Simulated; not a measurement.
# Te: response to strain, part 2 of 2

Aim: deform Te (equal xx and yy strain of -2 %) and compute stress, forces and field gradients with LAPW, PAW and all-electron datasets made for the crystal.

DFT PBE; a database cell (COD). «Crystal datasets» are all-electron PAW datasets made for this crystal. The steps go on from the part before.

**5. Datasets made for this crystal**

The input, input.yaml:

```yaml
crystal:
  lattice:
    - [4.149418, -2.323776, 0.0]
    - [4.149418, 2.323776, 0.0]
    - [-0.127841, 0.0, 3.95735]
  atoms:
    - { symbol: Te, position: [0.676, 0.676, 0.675] }
    - { symbol: Te, position: [0.324, 0.324, 0.325] }
    - { symbol: Te, position: [0.0, 0.0, 0.0] }
kpoints:
  mp_grid: { grid: [8, 8, 8] }
scf:
  occupations: { method: fermi_dirac, width: 0.05 }
hamiltonian:
  xc: pbe
  pseudopotentials: { kind: all_electron, datasets: crystal }
output:
  forces: true
  stress: true
  eigenvalues: true
  efg: { contact_densities: true }
```

Run with:

```
> dft run input.yaml --threads 1 --pin off --max-ram 4096MiB --backend cpu --events-out ev --progress --plain --runs-dir out
```

Standard output:

```text
hamiltonian.pseudopotentials.datasets: crystal makes datasets for this crystal and solves the spheres of its atoms anew in each pass: cutoff 180.0 eV, the density's 720.0 eV; for an error of 0.50 meV an atom under PBE, 1.5 meV for the cell; an energy difference from a run of another recipe may be off by several times the error for the cell, under r2SCAN by more, where some 0.1 meV an atom stays at smaller errors; Te in spheres of 1.376 Å, 6 of its electrons in bands, 10 on its site; only band paths and densities of states list, in semicore columns, the levels of the semicore shells that are solved separately: 4d of Te
Te: output.efg is read without spin–orbit coupling, which moves field gradients at and beside such atoms by some per cent and up to a factor of two; PAW files take it under magnetization.noncollinear and magnetization.spin_orbit
Engine: dft
Pseudopotentials: kind: all_electron
Pseudopotential: Te, paw, valence charge 16, recommended cutoff 180 eV (normal), Koelling and Harmon's equation, gaussian nucleus
Functional definition: PBE
  parameter kappa = 0.804
  parameter beta = 0.06672455060314922
  exchange = pbe_x(kappa = kappa, mu = beta*pi^2/3)
  correlation = pbe_c(beta = beta)
Crystal: 3 atoms, lattice volume = 76.316 Å³
Basis set: ecut = 180 eV, 411 PW (Γ), exchange–correlation on 48×48×36 points (8 copies of the dense FFT grid, shifted against one another)
Bands: 13, of which v1, the nominal top of the filled ones, is band 9 counted from 1 (8 counted from 0)
Symmetry: 4 space group operations
Space group: C2/m (ITA 12), of the structure as read, at distance tolerance 4.2e-5 Å
k-points: 150 of 512
Non-local potential: Te, projectors of the file, l = 0: 1, l = 1: 1
PAW form: soft (Blöchl's): semilocal exchange-correlation on the pseudo side does not see the compensation charge
PAW one-centre angular grid: Te, 110 points (default); XC on its mesh's 1857 points in the sphere
Initial density: superposition of atomic densities (neutral atoms: chi_scale 0, normalization atom)
Initial wavefunctions: pseudopotential atomic-orbital guess
Functional: x = pbe(κ = 0.804, μ = 0.2195149727645171), c = pbe(β = 0.06672455060314922)
iter 1 solved again at ethr=4.83e-4 eV; its pass at ethr=1.00e-1 eV (dr2=8.69e-2 eV) is discarded
SCF iter   1: F=—  HF=-554652.171816 eV  |F-HF|=—  |Δ(HF+E_count)|=         —  Δρ=1.17e-2  dr2=6.34e-2  ethr=4.83e-4  ⟨swp⟩=6.6  Hψ=14466  notcnv=0
preconditioner: auto → none  [metal: Δε(μ)=0.028 eV  Ē_g=8.763 eV  σ=0.050 eV  W_gap=0.14  n_scr=8 (ndim 8)  ℏωp=18.0 eV  f_vac=0.000  D(μ)=1.69/eV (n_scr^D=8)  sad-step TF]
SCF iter   2: F=—  HF=-554652.171992 eV  |F-HF|=—  |Δ(HF+E_count)|=   1.76e-4  Δρ=7.12e-3  dr2=2.42e-2  ethr=3.52e-4  ⟨swp⟩=2.6  Hψ=3960  notcnv=0  defer=31
iter 3 solved again at ethr=1.94e-6 eV; its pass at ethr=1.34e-4 eV (dr2=3.50e-4 eV) is discarded
SCF iter   3: F=—  HF=-554652.171187 eV  |F-HF|=—  |Δ(HF+E_count)|=   8.06e-4  Δρ=7.58e-4  dr2=3.08e-4  ethr=1.94e-6  ⟨swp⟩=3.0  Hψ=9419  notcnv=0  defer=12
eigensolver tolerance schedule: the retry pair's looser diagonalisation over-reported the residual by 0.14 of it (diagonalisation noise at 0.14 of the residual, at the tolerance the schedule requests for it); recorded, not acted on — ethr = c·dr2/N_el stays at c = 1.0e-1
SCF iter   4: F=—  HF=-554652.171070 eV  |F-HF|=—  |Δ(HF+E_count)|=   1.17e-4  Δρ=2.80e-4  dr2=6.17e-5  ethr=1.71e-6  ⟨swp⟩=2.1  Hψ=3473  notcnv=0  defer=10
SCF iter   5: F=—  HF=-554652.171088 eV  |F-HF|=—  |Δ(HF+E_count)|=   1.84e-5  Δρ=3.21e-4  dr2=2.23e-4  ethr=3.43e-7  ⟨swp⟩=3.1  Hψ=4857  notcnv=0  defer=5
SCF iter   6: F=—  HF=-554652.171022 eV  |F-HF|=—  |Δ(HF+E_count)|=   6.64e-5  Δρ=2.97e-5  dr2=1.42e-6  ethr=3.43e-7  ⟨swp⟩=3.0  Hψ=4542  notcnv=0  defer=1
SCF iter   7: F=—  HF=-554652.171021 eV  |F-HF|=—  |Δ(HF+E_count)|=   1.86e-7  Δρ=1.89e-5  dr2=5.77e-7  ethr=7.88e-9  ⟨swp⟩=3.1  Hψ=4592  notcnv=0  defer=2
SCF iter   8: F=-554652.171021 eV  HF=-554652.171021 eV  |F-HF|=5.70e-9  |Δ(HF+E_count)|=   2.10e-7  Δρ=2.59e-6  dr2=7.67e-9  ethr=3.20e-9  ⟨swp⟩=2.9  Hψ=3595  notcnv=0
SCF 1 converged in 8 iterations: F = -554652.171020 eV  dr2 = 7.67e-9
  Residual-converged pass: ⟨swp⟩=3.9  Hψ=4919  notcnv=0  max |occ|·‖R‖ = 6.4e-6 eV (tolerance 6.5e-6 eV)  dr2=6.83e-9  dr2_onsite=2.80e-9  max |Δocc| = 4.1e-9
SCF converged after 8 iterations
Free energy (F): -554652.171020 eV
Harris-Foulkes:  -554652.171020 eV  (|F-HF|=5.70e-9)
Internal energy: -554652.157356 eV  (E = F + TS)
E sigma→0 (E₀):  -554652.164188 eV
Entropy (-TS):   -0.013664 eV (-4.555 meV/atom)
Past the cutoff: the bands carry plane waves up to 1.75 times it, of which those up to 1.5 times it add -0.000081 eV an atom, each by itself; the spheres take 0.000060 eV an atom off the energy for waves past 1.75 times it
By the cutoff:   a pressure is off by up to 0.005 GPa (1.2 times the spheres' own share and the shells' term, over an atom's volume, and 0.004 GPa: a bound that held against runs at twice the plane waves)
Past the cutoffs: a stress includes 0.0003 GPa for waves and charges beyond them, in addition to the slope of what the spheres take
In the spheres:  the bands' charges fall short by 1.0e-6 e at most (sound up to 1e-3), those of shells solved beside the bands by 3.5e-7 e (sound up to 5e-4)
Fermi energy:    16.113119 eV
--- Per-component energies (eV) ---
  The terms above E_closure are by the made datasets' own strengths, without shells solved beside the bands.
--- Forces (eV/Å), atoms counted from 1 ---
  atom   1  Te    -0.58951660     0.00000000    -0.24374318
  atom   2  Te     0.58951660    -0.00000000     0.24374318
  atom   3  Te     0.00000000     0.00000000    -0.00000000
  max |Σ_I F_I| component: 3.16e-30 eV/Å
--- Stress (GPa, compression-positive) ---
       14.861055       0.000000       0.871302
        0.000000      14.840325      -0.000000
        0.871302      -0.000000      12.752789
  P = ⅓ Tr σ = 14.1514 GPa (141.514 kbar)
  It holds what live shells' own plane waves past their cutoff add
--- PAW observables at the nuclei: V_zz in 10²¹ V/m², potentials from the cell's mean, atoms counted from 1 ---
  atom   1  Te V_zz =   -27.544808   η = 0.1812   by run symmetry: allowed
            electrostatic potential = -8652.252001 V   contact ρ = 1468628.866872 e/Å³
  atom   2  Te V_zz =   -27.544808   η = 0.1812   by run symmetry: allowed
            electrostatic potential = -8652.252001 V   contact ρ = 1468628.866872 e/Å³
  atom   3  Te V_zz =   -31.274140   η = 0.6566   by run symmetry: allowed
            electrostatic potential = -8652.213356 V   contact ρ = 1468631.218250 e/Å³
--- Band table (eV; the first three rows and the last of 150) ---
  k-point 0: bands = ["0.8483", "6.4847", "6.5395", "11.1614", "11.4558", "11.9736", "11.9983", "13.6547", "13.9763", "17.6749", "19.0823", "19.4496", "21.7932"]
  k-point 1: bands = ["0.9786", "5.7557", "7.1177", "11.2172", "11.5414", "12.1229", "12.1328", "12.9463", "14.7209", "17.0418", "18.3109", "18.6680", "20.8347"]
  k-point 2: bands = ["1.3647", "4.8282", "7.6246", "11.3599", "11.7574", "12.4638", "12.5443", "12.6883", "14.8723", "15.7518", "16.8804", "17.2255", "20.0070"]
  k-point 149: bands = ["3.7847", "4.2918", "4.6292", "8.7684", "11.8225", "11.8715", "12.0323", "12.1925", "17.8322", "18.0224", "18.5874", "18.9413", "22.9289"]
  guard bands above this table: 0 of the run's 13 bands, where the rule asks 2: the bands that hold charge and the lowest empty level above them stay in the table. A level can be missing at the table's top as with no guard band: raise scf.n_extra_bands
```

Wall time 9.6 s (1 thread of Intel Xeon 6975P-C (Granite Rapids), shared host); peak memory 0.58 GiB.

In short: pressure 14.15 GPa; no gap; largest force 0.638 eV/Å; Vzz Te1 -27.54 (η = 0.18), Te3 -31.3 (η = 0.66) (10²¹ V/m²).

**6. Side by side**

Stress (GPa, compression positive):

```
          method     xx     yy     zz    yz    xz    xy
            LAPW  14.86  14.84  12.76  0.00  0.87  0.00
             PAW  14.84  14.82  12.75  0.00  0.87  0.00
crystal datasets  14.86  14.84  12.75  0.00  0.87  0.00
```

Forces (eV/Å):

| atom | LAPW x | LAPW y | LAPW z | PAW x | PAW y | PAW z | crystal datasets x | crystal datasets y | crystal datasets z |
| --- | --- | --- | --- | --- | --- | --- | --- | --- | --- |
| Te1 | -0.590 | 0.000 | -0.244 | -0.591 | 0.000 | -0.244 | -0.590 | 0.000 | -0.244 |
| Te2 | 0.590 | 0.000 | 0.244 | 0.591 | 0.000 | 0.244 | 0.590 | 0.000 | 0.244 |
| Te3 | 0.000 | 0.000 | 0.000 | 0.000 | 0.000 | 0.000 | 0.000 | 0.000 | 0.000 |

```
          method  pressure (GPa)  largest force (eV/Å)  Vzz Te1 (10²¹ V/m²)  Vzz Te3 (10²¹ V/m²)  SCF cycles, all passes
            LAPW           14.15                 0.638                    –                    –                       9
             PAW           14.14                 0.639               -27.74               -31.52                       7
crystal datasets           14.15                 0.638               -27.54               -31.27                       8
```

**7. Outcome**

This closing draws on all 2 parts.

```
                                 quantity                                              value
                                 pressure  LAPW 14.15, PAW 14.14, crystal datasets 14.15 GPa
largest shear or deviatoric stress (LAPW)                                           1.40 GPa
```

The largest part of the stress beyond the pressure is 1.40 GPa in size, in the zz component; the atoms are carried along and not relaxed. No run of the undeformed cell stands beside it, so the pressure holds what the given cell had before the change. PAW: stress within 0.02 GPa of LAPW, forces within 1 meV/Å. Crystal datasets: stress within 0.01 GPa of LAPW, forces within 1 meV/Å. Spin-orbit coupling is left out, though the cell holds Te; in elements this heavy it can shift bands and gaps by tenths of an eV.
